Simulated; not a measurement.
# LaCoSi (P4/nmm): equation of state, part 3 of 4

How stiff is LaCoSi (P4/nmm)? Energies and pressures are computed at volumes on both sides of the relaxed cell and fitted.

DFT PBE, scalar-relativistic, plane waves, PAW. Earlier steps stand in the parts before. Spin polarisation is switched off on purpose; where the compound carries moments, volume, stiffness and gap are then not the real material's.

## Step 4: Volume × 0.960

Contents of input.yaml:

```yaml
crystal:
  lattice:
    - [3.9532093628, 0.0, 0.0]
    - [0.0, 3.9532093628, 0.0]
    - [0.0, 0.0, 7.4142047561]
  atoms:
    - { symbol: La, position: [0.0, 0.5, 0.3131146389] }
    - { symbol: La, position: [0.5, 0.0, 0.6868853611] }
    - { symbol: Co, position: [0.0, 0.0, 0.0] }
    - { symbol: Co, position: [0.5, 0.5, 0.0] }
    - { symbol: Si, position: [0.0, 0.5, 0.8403414548] }
    - { symbol: Si, position: [0.5, 0.0, 0.1596585452] }
basis:
  ecutwfc: 420
  ecutrho_ratio: 4
kpoints:
  mp_grid: { grid: [10, 10, 6] }
hamiltonian:
  xc: pbe
scf:
  occupations: { method: gaussian, width: 0.05 }
output:
  forces: true
  stress: true
  eigenvalues: true
relax:
  f_tol: 0.01
  max_steps: 40
  cell: { stress_tol: 0.1, fix: [volume] }
```

Run with:

```sh
$ dft run input.yaml --threads 1 --pin off --max-ram 2560MiB --backend cpu --events-out ev --progress --plain --runs-dir out
```

Standard output:

```text
Warning: RAYON_NUM_THREADS=1 ignored (pool sized by the plan → 1); use --threads N
Engine: dft, aarch64-unknown-linux-gnu
Pseudopotentials: kind: paw
Pseudopotential: La, paw, valence charge 11, recommended cutoff 420 eV (normal), La.paw
Pseudopotential: Co, paw, valence charge 17, recommended cutoff 420 eV (normal), Co.paw
Pseudopotential: Si, paw, valence charge 4, recommended cutoff 420 eV (normal), Si.paw
Functional definition: PBE
  parameter kappa = 0.804
  parameter beta = 0.06672455060314922
  exchange = pbe_x(kappa = kappa, mu = beta*pi^2/3)
  correlation = pbe_c(beta = beta)
Crystal: 6 atoms, lattice volume = 115.868 Å³
Basis set: ecut = 420 eV, 2289 PW (Γ), exchange–correlation on 54×54×100 points (8 copies of the dense FFT grid, shifted against one another)
Bands: 39, of which v1, the nominal top of the filled ones, is band 32 counted from 1 (31 counted from 0)
Symmetry: 16 space group operations
Space group: P4/nmm (ITA 129), of the structure as read, at distance tolerance 4.9e-5 Å
k-points: 84 of 600
Non-local potential: La, projectors of the file, l = 0: 3, l = 1: 2, l = 2: 2, l = 3: 3
Non-local potential: Co, projectors of the file, l = 0: 3, l = 1: 2, l = 2: 3, l = 3: 1
Non-local potential: Si, projectors of the file, l = 0: 2, l = 1: 2, l = 2: 2
PAW form: soft (Blöchl's): semilocal exchange-correlation on the pseudo side does not see the compensation charge
PAW one-centre angular grid: La, 590 points (default); XC on 64 Gauss nodes
PAW one-centre angular grid: Co, 590 points (default); XC on 64 Gauss nodes
PAW one-centre angular grid: Si, 110 points (default); XC on 64 Gauss nodes
Initial density: superposition of atomic densities (neutral atoms: chi_scale 0, normalization atom), corrected by the library's trained network
Initial wavefunctions: pseudopotential atomic-orbital guess
Functional: x = pbe(κ = 0.804, μ = 0.2195149727645171), c = pbe(β = 0.06672455060314922)
SCF iter   1: F=—  HF=-24028.143969 eV  |F-HF|=—  |Δ(HF+E_count)|=         —  Δρ=4.18e-3  dr2=1.63e-2  ethr=1.77e-3  ⟨swp⟩=6.7  Hψ=15420  notcnv=0
preconditioner: auto → Kerker (q_TF=auto, 2.471 Å⁻¹)  [metal: Δε(μ)=0.007 eV  Ē_g=7.764 eV  σ=0.050 eV  W_gap=0.08  n_scr=36 (ndim 8)  ℏωp=22.9 eV  f_vac=0.000  D(μ)=4.30/eV (n_scr^D=38)]
SCF iter   2: F=—  HF=-24028.145185 eV  |F-HF|=—  |Δ(HF+E_count)|=   1.22e-3  Δρ=2.38e-3  dr2=5.38e-3  ethr=2.55e-5  ⟨swp⟩=2.2  Hψ=6822  notcnv=0  defer=60
SCF iter   3: F=—  HF=-24028.145451 eV  |F-HF|=—  |Δ(HF+E_count)|=   2.66e-4  Δρ=8.16e-4  dr2=8.00e-4  ethr=8.41e-6  ⟨swp⟩=2.2  Hψ=4495  notcnv=0  defer=60
SCF iter   4: F=—  HF=-24028.145446 eV  |F-HF|=—  |Δ(HF+E_count)|=   4.58e-6  Δρ=3.43e-4  dr2=1.51e-4  ethr=1.25e-6  ⟨swp⟩=2.3  Hψ=4439  notcnv=0  defer=60
SCF iter   5: F=—  HF=-24028.145448 eV  |F-HF|=—  |Δ(HF+E_count)|=   1.25e-6  Δρ=1.39e-4  dr2=4.54e-5  ethr=2.36e-7  ⟨swp⟩=2.5  Hψ=4731  notcnv=0  defer=60
SCF iter   6: F=—  HF=-24028.145380 eV  |F-HF|=—  |Δ(HF+E_count)|=   6.75e-5  Δρ=1.04e-4  dr2=1.15e-5  ethr=7.10e-8  ⟨swp⟩=2.2  Hψ=4585  notcnv=0  defer=61
SCF iter   7: F=—  HF=-24028.145379 eV  |F-HF|=—  |Δ(HF+E_count)|=   7.85e-7  Δρ=3.77e-5  dr2=1.45e-6  ethr=1.79e-8  ⟨swp⟩=1.3  Hψ=3180  notcnv=0  defer=61
SCF iter   8: F=—  HF=-24028.145379 eV  |F-HF|=—  |Δ(HF+E_count)|=   2.23e-7  Δρ=8.30e-6  dr2=2.05e-7  ethr=2.26e-9  ⟨swp⟩=2.0  Hψ=4625  notcnv=0  defer=61
SCF iter   9: F=-24028.145379 eV  HF=-24028.145379 eV  |F-HF|=4.07e-8  |Δ(HF+E_count)|=   3.67e-8  Δρ=6.77e-6  dr2=3.73e-8  ethr=1.56e-10  ⟨swp⟩=12.9  Hψ=15320  notcnv=0
SCF 1 converged in 9 iterations: F = -24028.145379 eV  dr2 = 3.73e-8
relax step   1: F+E_penalty+E_count = -24028.14537908 eV  Δ(F+E_penalty+E_count) = +0.000e0 eV  max|allowed force component| = 1.835e-1 eV/Å  Δτ_max = 0.0000 Å  P = +3.204 GPa  Ω = 115.868 Å³  fix = [volume]  reactions: volume +3.204 GPa  (9 SCF iters, dr2 threshold 1.00e-7 eV, accepted)
Basis set: ecut = 420 eV, 2281 PW (Γ), exchange–correlation on 54×54×100 points (8 copies of the dense FFT grid, shifted against one another)
Initial density: handed on by an earlier stage of this run
Initial wavefunctions: those handed on with the density
iter 1 solved again at ethr=1.18e-3 eV; its pass at ethr=3.10e-3 eV (dr2=7.53e-1 eV) is discarded
SCF iter   1: F=—  HF=-24028.198332 eV  |F-HF|=—  |Δ(HF+E_count)|=         —  Δρ=1.45e-2  dr2=7.58e-1  ethr=1.18e-3  ⟨swp⟩=1.1  Hψ=19822  notcnv=0
preconditioner: auto → Kerker (q_TF=auto, 2.471 Å⁻¹)  [metal: Δε(μ)=0.013 eV  Ē_g=7.647 eV  σ=0.050 eV  W_gap=0.15  n_scr=36 (ndim 8)  ℏωp=22.9 eV  f_vac=0.000  D(μ)=3.68/eV (n_scr^D=36)]
SCF iter   2: F=—  HF=-24028.163604 eV  |F-HF|=—  |Δ(HF+E_count)|=   3.47e-2  Δρ=5.41e-3  dr2=2.00e-1  ethr=1.18e-3  ⟨swp⟩=1.4  Hψ=3335  notcnv=0
SCF iter   3: F=—  HF=-24028.145991 eV  |F-HF|=—  |Δ(HF+E_count)|=   1.76e-2  Δρ=2.16e-3  dr2=1.61e-2  ethr=3.13e-4  ⟨swp⟩=2.7  Hψ=3982  notcnv=0  defer=1
SCF iter   4: F=—  HF=-24028.144861 eV  |F-HF|=—  |Δ(HF+E_count)|=   1.13e-3  Δρ=5.68e-4  dr2=3.72e-4  ethr=2.52e-5  ⟨swp⟩=2.1  Hψ=5060  notcnv=0
SCF iter   5: F=—  HF=-24028.144789 eV  |F-HF|=—  |Δ(HF+E_count)|=   7.13e-5  Δρ=1.02e-4  dr2=1.07e-5  ethr=5.81e-7  ⟨swp⟩=2.0  Hψ=4840  notcnv=0
SCF iter   6: F=—  HF=-24028.144791 eV  |F-HF|=—  |Δ(HF+E_count)|=   1.56e-6  Δρ=6.14e-5  dr2=7.07e-6  ethr=1.67e-8  ⟨swp⟩=2.0  Hψ=5922  notcnv=0
SCF iter   7: F=-24028.144791 eV  HF=-24028.144791 eV  |F-HF|=1.07e-7  |Δ(HF+E_count)|=   3.73e-7  Δρ=1.51e-5  dr2=2.41e-7  ethr=9.37e-10  ⟨swp⟩=8.5  Hψ=17610  notcnv=0
SCF 2 converged in 7 iterations: F = -24028.144791 eV  dr2 = 2.41e-7
relax step   2: F+E_penalty+E_count = -24028.14479054 eV  Δ(F+E_penalty+E_count) = +5.885e-4 eV  max|allowed force component| = 2.344e-1 eV/Å  Δτ_max = 0.0646 Å  P = +1.406 GPa  Ω = 115.868 Å³  energy of the carried Pulay correction = -1.464e-17 eV  fix = [volume]  (7 SCF iters, dr2 threshold 6.00e-7 eV, rejected (line search))
iter 1 solved again at ethr=2.84e-4 eV; its pass at ethr=3.10e-3 eV (dr2=1.82e-1 eV) is discarded
SCF iter   1: F=—  HF=-24028.167005 eV  |F-HF|=—  |Δ(HF+E_count)|=         —  Δρ=7.36e-3  dr2=1.82e-1  ethr=2.84e-4  ⟨swp⟩=1.2  Hψ=16385  notcnv=0
preconditioner: auto → Kerker (q_TF=auto, 2.471 Å⁻¹)  [metal: Δε(μ)=0.012 eV  Ē_g=7.771 eV  σ=0.050 eV  W_gap=0.14  n_scr=36 (ndim 8)  ℏωp=22.9 eV  f_vac=0.000  D(μ)=5.32/eV (n_scr^D=46)]
SCF iter   2: F=—  HF=-24028.158671 eV  |F-HF|=—  |Δ(HF+E_count)|=   8.33e-3  Δρ=2.81e-3  dr2=5.33e-2  ethr=2.84e-4  ⟨swp⟩=1.5  Hψ=3334  notcnv=0
SCF iter   3: F=—  HF=-24028.153748 eV  |F-HF|=—  |Δ(HF+E_count)|=   4.92e-3  Δρ=1.14e-3  dr2=4.39e-3  ethr=8.33e-5  ⟨swp⟩=2.1  Hψ=3895  notcnv=0
SCF iter   4: F=—  HF=-24028.153437 eV  |F-HF|=—  |Δ(HF+E_count)|=   3.11e-4  Δρ=3.06e-4  dr2=1.08e-4  ethr=6.86e-6  ⟨swp⟩=2.0  Hψ=5095  notcnv=0
SCF iter   5: F=—  HF=-24028.153424 eV  |F-HF|=—  |Δ(HF+E_count)|=   1.34e-5  Δρ=7.32e-5  dr2=1.28e-5  ethr=1.68e-7  ⟨swp⟩=2.0  Hψ=4740  notcnv=0
SCF iter   6: F=—  HF=-24028.153388 eV  |F-HF|=—  |Δ(HF+E_count)|=   3.58e-5  Δρ=2.25e-5  dr2=5.61e-7  ethr=2.00e-8  ⟨swp⟩=2.2  Hψ=5142  notcnv=0
SCF iter   7: F=—  HF=-24028.153391 eV  |F-HF|=—  |Δ(HF+E_count)|=   3.00e-6  Δρ=6.60e-6  dr2=3.32e-8  ethr=8.77e-10  ⟨swp⟩=2.0  Hψ=5321  notcnv=0
SCF iter   8: F=—  HF=-24028.153391 eV  |F-HF|=—  |Δ(HF+E_count)|=  1.09e-10  Δρ=3.19e-6  dr2=9.03e-9  ethr=5.19e-11  ⟨swp⟩=2.0  Hψ=5966  notcnv=0
SCF iter   9: F=—  HF=-24028.153391 eV  |F-HF|=—  |Δ(HF+E_count)|=  7.28e-11  Δρ=5.17e-7  dr2=3.06e-10  ethr=1.41e-11  ⟨swp⟩=2.2  Hψ=5631  notcnv=0
SCF iter  10: F=-24028.153391 eV  HF=-24028.153391 eV  |F-HF|=3.64e-12  |Δ(HF+E_count)|=  1.09e-11  Δρ=1.49e-7  dr2=3.02e-11  ethr=1.00e-12  ⟨swp⟩=8.1  Hψ=14111  notcnv=0
SCF 3 converged in 10 iterations: F = -24028.153391 eV  dr2 = 3.02e-11
relax step   3: F+E_penalty+E_count = -24028.15339104 eV  Δ(F+E_penalty+E_count) = -8.012e-3 eV  max|allowed force component| = 6.193e-2 eV/Å  Δτ_max = 0.0319 Å  P = +2.159 GPa  Ω = 115.868 Å³  energy of the carried Pulay correction = -4.882e-18 eV  fix = [volume]  reactions: volume +2.159 GPa  (10 SCF iters, accepted)
[... 10 lines left out ...]
relax step   4: F+E_penalty+E_count = -24028.15424652 eV  Δ(F+E_penalty+E_count) = -8.555e-4 eV  max|allowed force component| = 3.407e-2 eV/Å  Δτ_max = 0.0054 Å  P = +2.072 GPa  Ω = 115.868 Å³  energy of the carried Pulay correction = -4.882e-18 eV  fix = [volume]  reactions: volume +2.072 GPa  (6 SCF iters, dr2 threshold 2.40e-7 eV, accepted)
[... 9 lines left out ...]
relax step   5: F+E_penalty+E_count = -24028.15443541 eV  Δ(F+E_penalty+E_count) = -1.889e-4 eV  max|allowed force component| = 1.373e-3 eV/Å  Δτ_max = 0.0043 Å  P = +2.024 GPa  Ω = 115.868 Å³  energy of the carried Pulay correction = +9.763e-18 eV  fix = [volume]  reactions: volume +2.024 GPa  (6 SCF iters, dr2 threshold 7.26e-8 eV, accepted)
Initial wavefunctions: pseudopotential atomic-orbital guess (no wavefunctions were taken with the density)
iter 1 solved again at ethr=6.79e-7 eV; its pass at ethr=3.10e-3 eV (dr2=4.34e-4 eV) is discarded
SCF iter   1: F=—  HF=-24028.154479 eV  |F-HF|=—  |Δ(HF+E_count)|=         —  Δρ=1.70e-5  dr2=6.22e-8  ethr=6.79e-7  ⟨swp⟩=3.3  Hψ=24537  notcnv=0
eigensolver tolerance schedule: the retry pair's looser diagonalisation over-reported the residual by 6987.50 of it (diagonalisation noise at an unbounded share of the residual, at the tolerance the schedule requests for it); recorded, not acted on — ethr = c·dr2/N_el stays at c = 1.0e-1
preconditioner: auto → Kerker (q_TF=auto, 2.471 Å⁻¹)  [metal: Δε(μ)=0.014 eV  Ē_g=7.734 eV  σ=0.050 eV  W_gap=0.16  n_scr=36 (ndim 8)  ℏωp=22.9 eV  f_vac=0.000  D(μ)=4.88/eV (n_scr^D=38)]
SCF iter   2: F=—  HF=-24028.154438 eV  |F-HF|=—  |Δ(HF+E_count)|=   4.11e-5  Δρ=1.10e-5  dr2=3.61e-8  ethr=9.71e-11  ⟨swp⟩=3.8  Hψ=8217  notcnv=0
SCF iter   3: F=—  HF=-24028.154438 eV  |F-HF|=—  |Δ(HF+E_count)|=   1.36e-8  Δρ=2.60e-6  dr2=2.92e-9  ethr=5.64e-11  ⟨swp⟩=2.8  Hψ=5921  notcnv=0
SCF iter   4: F=—  HF=-24028.154438 eV  |F-HF|=—  |Δ(HF+E_count)|=  3.71e-10  Δρ=7.43e-7  dr2=6.59e-10  ethr=4.57e-12  ⟨swp⟩=2.0  Hψ=4111  notcnv=0
iter 5 did not close the SCF: its close was put off for the readings that it lacked (scf_convergence_deferred on its scf_iter line)
SCF iter   5: F=-24028.154438 eV  HF=-24028.154438 eV  |F-HF|=6.55e-11  |Δ(HF+E_count)|=    0.00e0  Δρ=2.70e-7  dr2=1.33e-10  ethr=1.03e-12  ⟨swp⟩=2.6  Hψ=5549  notcnv=0
SCF iter   6: F=-24028.154438 eV  HF=-24028.154438 eV  |F-HF|=2.55e-11  |Δ(HF+E_count)|=  3.64e-12  Δρ=2.22e-7  dr2=4.35e-11  ethr=1.00e-12  ⟨swp⟩=6.0  Hψ=12913  notcnv=0
SCF 6 converged in 6 iterations: F = -24028.154438 eV  dr2 = 4.35e-11
relax step   6: F+E_penalty+E_count = -24028.15443828 eV  Δ(F+E_penalty+E_count) = -2.875e-6 eV  max|allowed force component| = 1.359e-3 eV/Å  Δτ_max = 0.0000 Å  P = +2.024 GPa  Ω = 115.868 Å³  fix = [volume]  reactions: volume +2.024 GPa  stress off target by 2.97e-2 GPa on what of the cell is left free  SCF on the basis re-selected at this cell (its energy is not comparable with the rows above)  (6 SCF iters)
basis re-selected at this cell: Δ(F+E_penalty+E_count) = -2.875e-6 eV, ΔP = -0.000 GPa vs the last step (what re-selecting the basis moved, of the pressure what is left beyond the Pulay correction that the steps carried, after the strain that the cell walked since its last selection, with what the two solves' SCF thresholds leave and, on support functions, any second-order correction that the steps lacked; it is no measure of the basis error at this ecutwfc). This SCF's stress stands 2.97e-2 GPa from its target on what of the cell is left free (relax.cell.stress_tol is 1.00e-1 GPa) and its largest allowed force component is 1.36e-3 eV/Å (relax.f_tol is 1.00e-2 eV/Å): within both
SCF converged after 6 iterations
Free energy (F): -24028.154438 eV
Harris-Foulkes:  -24028.154438 eV  (|F-HF|=2.55e-11)
Internal energy: -24028.148333 eV  (E = F + TS)
E sigma→0 (E₀):  -24028.151386 eV
Entropy (-TS):   -0.006106 eV (-1.018 meV/atom)
Fermi energy:    13.176864 eV
--- Per-component energies (eV) ---
  E_band       = -653.895047
  E_kinetic    = 1387.100875
  E_local      = -11035.651135  (includes V_loc(G=0)·N_el)
  E_nonlocal   = 1149.606162
  E_hartree    = 4881.734637
  E_xc         = -713.144444
  E_vxc        = -807.176686  (∫ρ·V_xc dr)
  E_paw        = -14889.268288  (= ΣΔE_a)
  E_vpaw       = -1111.242978  (= ΣTr[D̂ρ^β])
  E_aug_tail   = 0.000255  (compensation charges beyond the density's cutoff)
  E_ewald      = -4808.526394
  E_smearing   = -0.006106  (= −TS)
  E_closure    = 0.000000  (closes the sum)
  Σ components = -24028.154438   (vs F -24028.154438, Δ=0.00e0)
--- Forces (eV/Å), atoms counted from 1 ---
  atom   1  La     0.00000000     0.00000000    -0.00069475
  atom   2  La    -0.00000000    -0.00000000     0.00069475
  atom   3  Co     0.00000000    -0.00000000     0.00000000
  atom   4  Co    -0.00000000     0.00000000    -0.00000000
  atom   5  Si    -0.00000000    -0.00000000     0.00135908
  atom   6  Si     0.00000000     0.00000000    -0.00135908
  max |Σ_I F_I| component: 2.78e-17 eV/Å
--- Stress (GPa, compression-positive) ---
        2.039080       0.000000      -0.000000
        0.000000       2.039080      -0.000000
       -0.000000      -0.000000       1.994460
  P = ⅓ Tr σ = 2.0242 GPa (20.242 kbar)
--- Band table (eV; the first three rows and the last of 84) ---
  k-point 0: bands = ["-81.7526", "-81.7454", "-45.1192", "-45.1192", "-45.0752", "-45.0752", "-44.9505", "-44.9414", "-19.2586", "-19.1639", "-3.4337", "-2.9353", "-2.9353", "-2.8847", "-2.7279", "-2.7279", "3.4992", "5.4262", "8.7542", "9.6935", "10.0105", "10.0105", "10.2746", "10.6876", "10.9764", "10.9764", "12.2075", "12.2574", "12.2574", "12.2707", "12.8385", "12.8500", "12.9220", "13.1674", "14.3628", "14.7631", "14.7631", "15.0201", "15.0632"]
  k-point 1: bands = ["-81.7526", "-81.7454", "-45.1192", "-45.1192", "-45.0752", "-45.0752", "-44.9505", "-44.9414", "-19.2579", "-19.1646", "-3.4118", "-2.9353", "-2.9353", "-2.9140", "-2.7279", "-2.7279", "3.5599", "5.4013", "8.7034", "9.5500", "10.0060", "10.0060", "10.2748", "10.7321", "10.9733", "10.9733", "12.1760", "12.1971", "12.2833", "12.2833", "12.5473", "12.8385", "13.1031", "13.5482", "14.5509", "14.8038", "14.8038", "14.9978", "15.0491"]
  k-point 2: bands = ["-81.7527", "-81.7453", "-45.1192", "-45.1192", "-45.0752", "-45.0752", "-44.9505", "-44.9414", "-19.2565", "-19.1660", "-3.3584", "-2.9820", "-2.9352", "-2.9352", "-2.7280", "-2.7280", "3.6926", "5.3368", "8.6383", "9.2597", "9.9971", "9.9971", "10.2752", "10.8402", "10.9671", "10.9671", "12.0727", "12.0801", "12.2754", "12.3371", "12.3371", "12.8385", "13.4864", "13.9296", "14.8670", "14.8670", "14.9402", "14.9904", "15.0669"]
  k-point 83: bands = ["-81.7489", "-81.7489", "-45.1243", "-45.1243", "-45.0712", "-45.0712", "-44.9458", "-44.9458", "-19.1359", "-19.1359", "-3.4496", "-3.4496", "-3.1534", "-3.1534", "-2.9918", "-2.9918", "5.3439", "5.3439", "8.2266", "8.2266", "10.2973", "10.2973", "10.8018", "10.8018", "11.2220", "11.2220", "11.4266", "11.4266", "11.7917", "11.7917", "11.9812", "11.9812", "13.2787", "13.2787", "14.2938", "14.2938", "15.2525", "15.2525", "15.2818"]
--- Relaxed structure (5 steps of the walk, 4 accepted, 1 SCFs on fresh bases) ---
  F+E_penalty+E_count = -24028.15443828 eV   max|allowed force component| = 1.359e-3 eV/Å   (the final SCF, on the basis selected at the relaxed cell)
  cell:  # Å, volume = 115.8682 Å³
    - [3.9736834490809594, -1.1712874650881633e-34, -5.856355513284103e-35]
    - [-1.1712874650881633e-34, 3.9736834490809594, -1.561716620117551e-34]
    - [-1.0983536391619175e-34, -2.9289839545342997e-34, 7.337999389698434]
  atoms:
    - { symbol: La, position: [5.683739663241387e-35, 0.5, 0.31702425677822443] }
    - { symbol: La, position: [0.5, -1.0691058840368783e-50, 0.6829757432217756] }
    - { symbol: Co, position: [-8.170432796402921e-35, 2.8370283547109632e-56, 4.8705407586093933e-36] }
    - { symbol: Co, position: [0.5, 0.5, 2.6727647100921956e-51] }
    - { symbol: Si, position: [4.7703526643811e-35, 0.5, 0.8375845512156171] }
    - { symbol: Si, position: [0.5, -1.3363823550460978e-51, 0.16241544878438283] }
```

It took 6.3 min on 1 thread of Arm Neoverse N1, shared host; peak memory 0.59 GiB.

How the relaxation went:

```csv
step,energy from step 1 (meV/atom),largest force component (eV/Å),pressure (GPa),volume (Å³/atom)
1,0.0,0.183,3.20,19.311
2,0.1,0.234,1.41,19.311
3,-1.3,0.062,2.16,19.311
4,-1.5,0.034,2.07,19.311
5,-1.5,0.001,2.02,19.311
6,-1.5,0.001,2.02,19.311
```

Step 1 is the start. Step 2 was tried and not accepted. Step 6 repeats the geometry before it on a plane-wave basis chosen anew for the final cell, which leaves the energy as it was. The run keeps the 16 symmetry operations that it found, so it can't reach a distortion that breaks them.

In short: volume 19.311 Å³/atom, pressure 2.02 GPa, metallic.

(Continued in part 4 of 4.)
